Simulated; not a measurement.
# Th3Sb4: field gradients as cell or settings change, part 2 of 3

Aim: follow the field gradients at the nuclei of Th3Sb4 through further changes. The cell is an entry of the Crystallography Open Database (COD). Its positions were relaxed in an earlier run. Planned: a check of ecutrho_ratio with algorithm with beta; equal xy, yz and zx shear strains of +2 %; atom 9 (Sb) moved by 0.05 Å.

DFT, r2SCAN, plane-wave PAW, default files, scalar-relativistic, as far as a step names no other. Earlier steps stand in the parts before.

### 3 Equal xy, yz and zx shear strains of +2 %

The COD entry's cell or inner coordinates are ideal or old and differ from later refinements, so a difference from it is no clean test against experiment.

Contents of input.yaml:

```yaml
crystal:
  lattice:
    - [-4.59228, 4.686, 4.686]
    - [4.686, -4.59228, 4.686]
    - [4.686, 4.686, -4.59228]
  atoms:
    - { symbol: Th, position: [0.25, 0.625, 0.375] }
    - { symbol: Th, position: [0.375, 0.25, 0.625] }
    - { symbol: Th, position: [0.75, 0.875, 0.125] }
    - { symbol: Th, position: [0.125, 0.75, 0.875] }
    - { symbol: Th, position: [0.625, 0.375, 0.25] }
    - { symbol: Th, position: [0.875, 0.125, 0.75] }
    - { symbol: Sb, position: [0.1586152158, 0.1586152158, 0.1586152158] }
    - { symbol: Sb, position: [0.8413847842, 0.5, 0.0] }
    - { symbol: Sb, position: [0.5, 0.0, 0.3413847842] }
    - { symbol: Sb, position: [0.0, 0.8413847842, 0.5] }
    - { symbol: Sb, position: [0.3413847842, 0.5, 0.0] }
    - { symbol: Sb, position: [0.6586152158, 0.6586152158, 0.6586152158] }
    - { symbol: Sb, position: [0.0, 0.3413847842, 0.5] }
    - { symbol: Sb, position: [0.5, 0.0, 0.8413847842] }
kpoints:
  mp_grid: { grid: [3, 3, 3] }
scf:
  occupations: { method: fermi_dirac, width: 0.02 }
hamiltonian:
  xc: r2scan
  pseudopotentials: { kind: paw }
output:
  forces: true
  stress: true
  populations: true
  efg: { quadrupole_moments_barn: { Sb: -0.543 }, contact_densities: true }
  write_density: true
  write_potential: true
  elf: true
  volumetric_format: npy
```

The run is started by

```bash
$ dft run input.yaml --threads 1 --pin off --max-ram 3072MiB --backend cpu --events-out ev --progress --plain --runs-dir out
```

Log:

```text
Warning: RAYON_NUM_THREADS=1 ignored (pool sized by the plan → 1); use --threads N
Th: projections on atomic orbitals take those of the free atom [Xe 4f14 5d10] 5f0 6s2 6p6 6d2 7s2, of charge +0.00 (hamiltonian.pseudopotentials.projection_atoms); the dataset's partial waves leave at most 9.8e-5 of an orbital's norm unspanned inside its sphere
Sb, Th: output.efg is read without spin–orbit coupling, which moves field gradients at and beside such atoms by some per cent and up to a factor of two; PAW files take it under magnetization.noncollinear and magnetization.spin_orbit
Engine: dft, aarch64-unknown-linux-gnu
Pseudopotentials: kind: paw
Pseudopotential: Th, paw, valence charge 12, recommended cutoff 500 eV (meta_gga), Th.paw
Pseudopotential: Sb, paw, valence charge 15, recommended cutoff 500 eV (meta_gga), Sb.paw
Functional definition: r2SCAN
  parameter k0 = 0.174
  parameter k1 = 0.065
  parameter a1 = 4.9479
  exchange = r2scan_x(k0 = k0, k1 = k1, a1 = a1)
  correlation = r2scan_c
Crystal: 14 atoms, lattice volume = 411.469 Å³
Basis set: ecut = 500 eV, 10433 PW (Γ), exchange–correlation on 240×240×240 points (64 copies of the dense FFT grid, shifted against one another)
Bands: 116, of which v1, the nominal top of the filled ones, is band 96 counted from 1 (95 counted from 0)
Symmetry: 6 space group operations
Space group: R3c (ITA 161), of the structure as read, at distance tolerance 7.4e-5 Å
k-points: 6 of 27 (time reversal used)
Non-local potential: Th, projectors of the file, l = 0: 3, l = 1: 2, l = 2: 2, l = 3: 3
Non-local potential: Sb, projectors of the file, l = 0: 2, l = 1: 2, l = 2: 2, l = 3: 2
PAW form: soft (Blöchl's): semilocal exchange-correlation on the pseudo side does not see the compensation charge
PAW frozen core: Th, regenerated for the run's functional (the file was generated under x = pbe(κ = 0.804, μ = 0.2195149727645171), c = pbe(β = 0.06672455060314922))
PAW frozen core: Sb, regenerated for the run's functional (the file was generated under x = pbe(κ = 0.804, μ = 0.2195149727645171), c = pbe(β = 0.06672455060314922))
PAW one-centre angular grid: Th, 974 points (default); XC on 160 Gauss nodes
PAW one-centre angular grid: Sb, 590 points (default); XC on 160 Gauss nodes
Initial density: superposition of atomic densities (neutral atoms: chi_scale 0, normalization atom), corrected by the library's trained network
Initial wavefunctions: pseudopotential atomic-orbital guess
Functional: x = r2scan, c = r2scan; τ floored in thin density (d = 2e-4 eV/Å³)
SCF iter   1: F=—  HF=-131475.337585 eV  |F-HF|=—  |Δ(HF+E_count)|=         —  Δρ=1.09e-2  dr2=8.64e-1  dr2_τ=5.88e-2  ethr=1.77e-3  ⟨swp⟩=7.8  Hψ=2930  notcnv=0  defer=16
preconditioner: auto → Resta (q_TF=auto, 2.403 Å⁻¹)  ε∞=7.0  [insulator: Δε(μ)=0.177 eV  Ē_g=5.955 eV  σ=0.020 eV  W_gap=0.96  n_scr=86 (ndim 8)  ℏωp=14.6 eV  f_vac=0.000  D(μ)=0.45/eV (n_scr^D=0)  ε∞_Penn≈7.0]
SCF iter   2: F=—  HF=-131475.695594 eV  |F-HF|=—  |Δ(HF+E_count)|=   3.58e-1  Δρ=5.82e-3  dr2=1.88e-1  dr2_τ=9.20e-3  ethr=4.50e-4  ⟨swp⟩=4.0  Hψ=1193  notcnv=0  defer=89
SCF iter   3: F=—  HF=-131475.711948 eV  |F-HF|=—  |Δ(HF+E_count)|=   1.64e-2  Δρ=1.68e-3  dr2=7.60e-3  dr2_τ=4.79e-4  ethr=9.78e-5  ⟨swp⟩=4.0  Hψ=964  notcnv=0  defer=89
SCF iter   4: F=—  HF=-131475.718450 eV  |F-HF|=—  |Δ(HF+E_count)|=   6.50e-3  Δρ=5.05e-4  dr2=9.14e-4  dr2_τ=3.46e-5  ethr=3.96e-6  ⟨swp⟩=2.0  Hψ=1214  notcnv=0  defer=89
SCF iter   5: F=—  HF=-131475.719227 eV  |F-HF|=—  |Δ(HF+E_count)|=   7.77e-4  Δρ=1.39e-4  dr2=1.09e-4  dr2_τ=1.89e-6  ethr=4.76e-7  ⟨swp⟩=2.0  Hψ=907  notcnv=0  defer=89
SCF iter   6: F=—  HF=-131475.719318 eV  |F-HF|=—  |Δ(HF+E_count)|=   9.11e-5  Δρ=3.69e-5  dr2=3.24e-6  dr2_τ=6.75e-8  ethr=5.70e-8  ⟨swp⟩=2.0  Hψ=907  notcnv=0  defer=89
SCF iter   7: F=—  HF=-131475.718871 eV  |F-HF|=—  |Δ(HF+E_count)|=   4.47e-4  Δρ=8.28e-6  dr2=3.61e-7  dr2_τ=6.00e-9  ethr=1.69e-9  ⟨swp⟩=2.0  Hψ=998  notcnv=0  defer=89
SCF iter   8: F=-131475.718871 eV  HF=-131475.718871 eV  |F-HF|=1.05e-8  |Δ(HF+E_count)|=   3.43e-7  Δρ=1.64e-6  dr2=1.04e-8  dr2_τ=4.02e-10  ethr=5.21e-11  ⟨swp⟩=27.8  Hψ=6552  notcnv=0
SCF 1 converged in 8 iterations: F = -131475.718871 eV  dr2 = 1.04e-8
SCF converged after 8 iterations
Free energy (F): -131475.718871 eV
Harris-Foulkes:  -131475.718871 eV  (|F-HF|=1.05e-8)
Internal energy: -131475.718621 eV  (E = F + TS)
E sigma→0 (E₀):  -131475.718746 eV
Entropy (-TS):   -0.000250 eV (-0.018 meV/atom)
Fermi energy:    13.299647 eV
--- Per-component energies (eV) ---
  E_band       = -1183.786423
  E_kinetic    = 3015.614581
  E_local      = -14380.187869  (includes V_loc(G=0)·N_el)
  E_nonlocal   = 3855.114430
  E_hartree    = 6274.965060
  E_xc         = -3261.826182
  E_vxc        = -2000.168853  (∫ρ·V_xc dr)
  E_paw        = -109281.241564  (= ΣΔE_a)
  E_vpaw       = -4336.826292  (= ΣTr[D̂ρ^β])
  E_aug_tail   = -0.000006  (compensation charges beyond the density's cutoff)
  E_vtau       = 112.735938  (kinetic-family band-sum trace: ∫τ·v_τ [+ j·A + Jᵃ·Aᵃ] dr)
  E_ewald      = -17703.092161
  E_core_change = 4.935091  (= ΣΔE_core)
  E_smearing   = -0.000250  (= −TS)
  E_closure    = 0.000000  (closes the sum)
  Σ components = -131475.718871   (vs F -131475.718871, Δ=0.00e0)
--- Forces (eV/Å), atoms counted from 1 ---
  atom   1  Th     0.00717153    -0.03655635     0.04168906
  atom   2  Th     0.04168906     0.00717153    -0.03655635
  atom   3  Th     0.00717153     0.04168906    -0.03655635
  atom   4  Th    -0.03655635     0.00717153     0.04168906
  atom   5  Th    -0.03655635     0.04168906     0.00717153
  atom   6  Th     0.04168906    -0.03655635     0.00717153
  atom   7  Sb    -0.00816895    -0.00816895    -0.00816895
  atom   8  Sb     0.00593465     0.04873896    -0.05880705
  atom   9  Sb    -0.05880705     0.04873896     0.00593465
  atom  10  Sb    -0.05880705     0.00593465     0.04873896
  atom  11  Sb     0.00593465    -0.05880705     0.04873896
  atom  12  Sb    -0.00816895    -0.00816895    -0.00816895
  atom  13  Sb     0.04873896     0.00593465    -0.05880705
  atom  14  Sb     0.04873896    -0.05880705     0.00593465
  max |Σ_I F_I| component: 3.71e-6 eV/Å
--- Stress (GPa, compression-positive) ---
        2.617586      -0.925872      -0.925872
       -0.925872       2.617586      -0.925872
       -0.925872      -0.925872       2.617586
  P = ⅓ Tr σ = 2.6176 GPa (26.176 kbar)
--- PAW observables at the nuclei: V_zz in 10²¹ V/m², potentials from the cell's mean, atoms counted from 1 ---
  atom   1  Th V_zz =    +3.940633   η = 0.7495   by run symmetry: allowed
            electrostatic potential = -20417.482317 V   contact ρ = 31061837.583533 e/Å³
  atom   2  Th V_zz =    +3.940633   η = 0.7495   by run symmetry: allowed
            electrostatic potential = -20417.482317 V   contact ρ = 31061837.583533 e/Å³
  atom   3  Th V_zz =    +3.940633   η = 0.7495   by run symmetry: allowed
            electrostatic potential = -20417.482317 V   contact ρ = 31061837.583533 e/Å³
  atom   4  Th V_zz =    +3.940633   η = 0.7495   by run symmetry: allowed
            electrostatic potential = -20417.482317 V   contact ρ = 31061837.583533 e/Å³
  atom   5  Th V_zz =    +3.940633   η = 0.7495   by run symmetry: allowed
            electrostatic potential = -20417.482317 V   contact ρ = 31061837.583533 e/Å³
  atom   6  Th V_zz =    +3.940633   η = 0.7495   by run symmetry: allowed
            electrostatic potential = -20417.482317 V   contact ρ = 31061837.583533 e/Å³
  atom   7  Sb V_zz =    -2.674640   η = 0.0000   by run symmetry: allowed   C_q = +35.1172 MHz
            electrostatic potential = -8415.956415 V   contact ρ = 1349212.516421 e/Å³
  atom   8  Sb V_zz =    -3.822836   η = 0.6608   by run symmetry: allowed   C_q = +50.1926 MHz
            electrostatic potential = -8415.981573 V   contact ρ = 1349212.023761 e/Å³
  atom   9  Sb V_zz =    -3.822836   η = 0.6608   by run symmetry: allowed   C_q = +50.1926 MHz
            electrostatic potential = -8415.981573 V   contact ρ = 1349212.023761 e/Å³
  atom  10  Sb V_zz =    -3.822836   η = 0.6608   by run symmetry: allowed   C_q = +50.1926 MHz
            electrostatic potential = -8415.981573 V   contact ρ = 1349212.023761 e/Å³
  atom  11  Sb V_zz =    -3.822836   η = 0.6608   by run symmetry: allowed   C_q = +50.1926 MHz
            electrostatic potential = -8415.981573 V   contact ρ = 1349212.023761 e/Å³
  atom  12  Sb V_zz =    -2.674640   η = 0.0000   by run symmetry: allowed   C_q = +35.1172 MHz
            electrostatic potential = -8415.956415 V   contact ρ = 1349212.516421 e/Å³
  atom  13  Sb V_zz =    -3.822836   η = 0.6608   by run symmetry: allowed   C_q = +50.1926 MHz
            electrostatic potential = -8415.981573 V   contact ρ = 1349212.023761 e/Å³
  atom  14  Sb V_zz =    -3.822836   η = 0.6608   by run symmetry: allowed   C_q = +50.1926 MHz
            electrostatic potential = -8415.981573 V   contact ρ = 1349212.023761 e/Å³
--- Band table (eV; the first three rows and the last of 6) ---
  k-point 0: bands = ["-27.6900", "-27.6767", "-27.6758", "-27.6758", "-27.6704", "-27.6704", "-15.6874", "-15.6874", "-15.6863", "-15.6863", "-15.6750", "-15.6727", "-15.6676", "-15.6676", "-15.6674", "-15.6674", "-15.6640", "-15.6640", "-15.6623", "-15.6622", "-15.6622", "-15.6590", "-15.6590", "-15.6583", "-15.6565", "-15.6565", "-15.6494", "-15.6424", "-15.6423", "-15.6423", "-15.6394", "-15.6394", "-15.6378", "-15.6320", "-15.6280", "-15.6271", "-15.6271", "-15.6233", "-15.6233", "-15.6189", "-15.6185", "-15.6185", "-15.6164", "-15.6163", "-15.6115", "-15.6115", "-5.5261", "-5.5261", "-5.5213", "-5.4661", "-5.4641", "-5.4641", "-5.4501", "-5.2546", "-5.2523", "-5.2523", "-5.2042", "-5.2042", "-5.1571", "-5.1379", "-5.1379", "-5.1184", "-5.1184", "-5.1033", "2.1683", "3.4094", "4.5060", "4.5060", "4.5158", "4.5158", "4.5162", "4.5721", "8.7758", "8.7758", "8.7871", "8.9017", "8.9017", "9.4363", "9.4363", "10.1723", "10.7979", "10.8191", "10.8191", "11.2462", "11.6453", "11.6453", "11.7084", "12.1587", "12.1587", "12.1799", "12.3932", "12.5685", "12.5685", "12.8858", "12.9785", "12.9785", "13.4024", "13.4024", "14.0252", "14.0252", "14.0254", "14.7034", "14.7369", "14.7811", "14.7811", "15.1730", "15.1972", "15.1972", "15.2294", "15.2294", "15.2906", "15.2994", "15.2994", "15.3845", "15.3845", "15.4407"]
  k-point 1: bands = ["-27.6862", "-27.6791", "-27.6761", "-27.6759", "-27.6710", "-27.6708", "-15.6868", "-15.6868", "-15.6860", "-15.6856", "-15.6725", "-15.6722", "-15.6696", "-15.6692", "-15.6677", "-15.6665", "-15.6643", "-15.6640", "-15.6625", "-15.6623", "-15.6612", "-15.6600", "-15.6590", "-15.6583", "-15.6568", "-15.6563", "-15.6486", "-15.6455", "-15.6436", "-15.6431", "-15.6391", "-15.6388", "-15.6372", "-15.6347", "-15.6266", "-15.6265", "-15.6242", "-15.6230", "-15.6227", "-15.6199", "-15.6184", "-15.6183", "-15.6167", "-15.6153", "-15.6130", "-15.6120", "-5.5484", "-5.5457", "-5.4822", "-5.4755", "-5.4239", "-5.3771", "-5.3328", "-5.3277", "-5.2822", "-5.2765", "-5.2513", "-5.1841", "-5.1804", "-5.1676", "-5.1577", "-5.1258", "-5.1193", "-5.1190", "2.6807", "3.4975", "3.9481", "4.1547", "4.4267", "4.4320", "4.4788", "4.5211", "8.6158", "8.8157", "9.3845", "9.5223", "9.6104", "9.8976", "10.0514", "10.2436", "10.4941", "10.5188", "10.6145", "11.2015", "11.2692", "11.4633", "11.5466", "11.6248", "11.8480", "11.9879", "12.0375", "12.1912", "12.3799", "12.4722", "12.7224", "13.1608", "13.8741", "14.0682", "14.1622", "14.2658", "14.3077", "14.6434", "14.7072", "14.8742", "14.8958", "14.9390", "15.0440", "15.2269", "15.2354", "15.2586", "15.3067", "15.3577", "15.3798", "15.4108", "15.4402", "15.4452"]
  k-point 2: bands = ["-27.6812", "-27.6804", "-27.6795", "-27.6758", "-27.6713", "-27.6710", "-15.6864", "-15.6863", "-15.6856", "-15.6855", "-15.6715", "-15.6714", "-15.6695", "-15.6693", "-15.6683", "-15.6675", "-15.6655", "-15.6642", "-15.6630", "-15.6623", "-15.6607", "-15.6603", "-15.6582", "-15.6577", "-15.6567", "-15.6563", "-15.6491", "-15.6469", "-15.6441", "-15.6436", "-15.6394", "-15.6392", "-15.6361", "-15.6348", "-15.6262", "-15.6251", "-15.6236", "-15.6225", "-15.6220", "-15.6210", "-15.6180", "-15.6173", "-15.6171", "-15.6152", "-15.6149", "-15.6125", "-5.5595", "-5.4820", "-5.4499", "-5.4473", "-5.4310", "-5.4263", "-5.3277", "-5.3174", "-5.3085", "-5.3052", "-5.2123", "-5.2112", "-5.1799", "-5.1742", "-5.1630", "-5.1622", "-5.1152", "-5.1141", "3.4026", "3.4323", "3.5284", "3.9704", "4.1809", "4.2086", "4.5335", "4.5777", "9.0746", "9.3058", "9.3191", "9.7611", "9.7699", "9.8560", "10.1670", "10.2128", "10.2630", "10.7047", "10.7682", "10.8108", "11.1805", "11.1974", "11.3357", "11.5088", "11.8244", "11.8581", "12.1478", "12.1823", "12.1976", "12.3325", "12.6692", "12.6830", "14.1305", "14.2562", "14.3736", "14.3805", "14.7054", "14.7369", "14.8691", "14.8799", "14.8981", "14.8991", "14.9907", "15.0359", "15.2280", "15.2523", "15.3116", "15.3397", "15.3536", "15.3815", "15.4532", "15.4711"]
  k-point 5: bands = ["-27.6825", "-27.6777", "-27.6763", "-27.6763", "-27.6742", "-27.6723", "-15.6865", "-15.6860", "-15.6856", "-15.6856", "-15.6719", "-15.6718", "-15.6708", "-15.6699", "-15.6676", "-15.6676", "-15.6644", "-15.6634", "-15.6622", "-15.6616", "-15.6606", "-15.6605", "-15.6582", "-15.6576", "-15.6572", "-15.6569", "-15.6493", "-15.6475", "-15.6427", "-15.6417", "-15.6404", "-15.6388", "-15.6369", "-15.6350", "-15.6274", "-15.6256", "-15.6228", "-15.6225", "-15.6215", "-15.6185", "-15.6182", "-15.6180", "-15.6164", "-15.6161", "-15.6150", "-15.6147", "-5.5122", "-5.5039", "-5.5039", "-5.4529", "-5.4058", "-5.3476", "-5.3362", "-5.3264", "-5.2614", "-5.2539", "-5.2515", "-5.2468", "-5.2015", "-5.2014", "-5.1644", "-5.1521", "-5.1516", "-5.1208", "3.0914", "3.6175", "3.8746", "3.8754", "3.9025", "4.1168", "4.8322", "4.8491", "8.6450", "9.1397", "9.4682", "9.5917", "9.5925", "9.8985", "9.9544", "10.0522", "10.0715", "10.3252", "10.3418", "10.6159", "11.1947", "11.6480", "11.6673", "11.7641", "11.7888", "11.8763", "11.8875", "11.9956", "12.7342", "12.7521", "13.0980", "13.1522", "14.2379", "14.3902", "14.4160", "14.4404", "14.6317", "14.8035", "14.8831", "15.0171", "15.0383", "15.0473", "15.1642", "15.1867", "15.2116", "15.2525", "15.2808", "15.2833", "15.3242", "15.4158", "15.4343", "15.4542"]
--- Löwdin populations: 14 sites ---
  site symbol       q [e]
     0     Th     11.8099
     1     Th     11.8099
     2     Th     11.8099
     3     Th     11.8099
     4     Th     11.8099
     5     Th     11.8099
     6     Sb     15.0985
     7     Sb     15.0963
     8     Sb     15.0963
     9     Sb     15.0963
    10     Sb     15.0963
    11     Sb     15.0985
    12     Sb     15.0963
    13     Sb     15.0963
  spilling = 0.001906 (of n_electrons = 192.000000)
```

It took 2.4 min on 1 thread of an Arm CPU, shared host; peak memory 1.5 GiB.

State: gap on the mesh 0.24 eV, largest force 0.077 eV/Å, pressure 2.6 GPa.

Against step 1 (V_zz in 10²¹ V/m²):

| site | atoms | V_zz, r2SCAN relaxed | V_zz, changed cell | η, r2SCAN relaxed | η, changed cell |
| --- | --- | --- | --- | --- | --- |
| Th | 1, 2, 3, … | 1.92 | 3.94 | 0.00 | 0.75 |
| Sb | 7, 12 | -3.14 | -2.67 | 0.00 | 0.00 |
| Sb | 8, 9, 10, … | -3.14 | -3.82 | 0.00 | 0.66 |

The sizes of the gradients above 0.15 moved by 22 % in the median, over a factor of two at the site that moves most (small gradients counted from 0.15; Th, 1.92 to 3.94).

Fractional positions are held here; bonds stretch or shrink with the cell.

Density in a lattice plane of the grid's cell (edges 8.06 and 8.06 Å, at 0.500 of the third edge), which holds Sb.

Ten even steps from ' ' (0.06 e/Å³) to '@' (20.70 e/Å³):
```
              --==..                  --==..    
                                                
                                                
                                                
                                                
                                                
                                                
                                                
                                                
                                                
                                                
                                                
                                                
                                                
                                                
                                                
                                                
                                                
              ..--==..                ..--==..  
              ==@@**..                ==@@**..  
```
Columns run along the first of these edges and rows up along the second, over one cell in 24 and 20 even steps from the bottom left corner. Atoms in the plane (fractional): Sb at (0.84, 0.00), Sb at (0.34, 0.00).

ELF in the same plane.

Values, 12 rows by 12 columns:
```
0.47 0.21 0.60 0.31 0.18 0.44 0.46 0.21 0.59 0.31 0.18 0.45
0.11 0.11 0.37 0.49 0.55 0.47 0.11 0.12 0.37 0.47 0.54 0.47
0.17 0.26 0.23 0.18 0.13 0.08 0.18 0.29 0.27 0.20 0.14 0.08
0.55 0.57 0.56 0.43 0.11 0.21 0.54 0.55 0.53 0.45 0.13 0.23
0.56 0.45 0.62 0.56 0.17 0.49 0.58 0.45 0.60 0.57 0.18 0.51
0.54 0.56 0.53 0.18 0.11 0.45 0.57 0.58 0.54 0.18 0.11 0.46
0.47 0.32 0.45 0.49 0.16 0.22 0.45 0.30 0.42 0.44 0.12 0.26
0.11 0.39 0.78 0.79 0.18 0.10 0.11 0.43 0.78 0.80 0.13 0.11
0.16 0.50 0.76 0.47 0.13 0.34 0.18 0.55 0.76 0.47 0.12 0.33
0.55 0.18 0.13 0.26 0.61 0.62 0.53 0.22 0.17 0.28 0.61 0.62
0.57 0.25 0.35 0.52 0.22 0.26 0.56 0.23 0.35 0.52 0.22 0.26
0.56 0.25 0.62 0.25 0.00 0.14 0.54 0.24 0.61 0.24 0.00 0.14
```
Columns run along the first of these edges and rows up along the second, over one cell in 12 and 12 even steps from the bottom left corner. Atoms in the plane (fractional): Sb at (0.84, 0.00), Sb at (0.34, 0.00).

Both are smooth fields of the valence electrons: close to the nuclei they are not physical.

Outside the cores ELF peaks at 0.71 beside Sb, off the lines to its neighbours, 1.5 Å from Sb; 0.64 on the Sb–Th line, 1.4 Å from Sb.

(Part 2 of 3 ends here.)
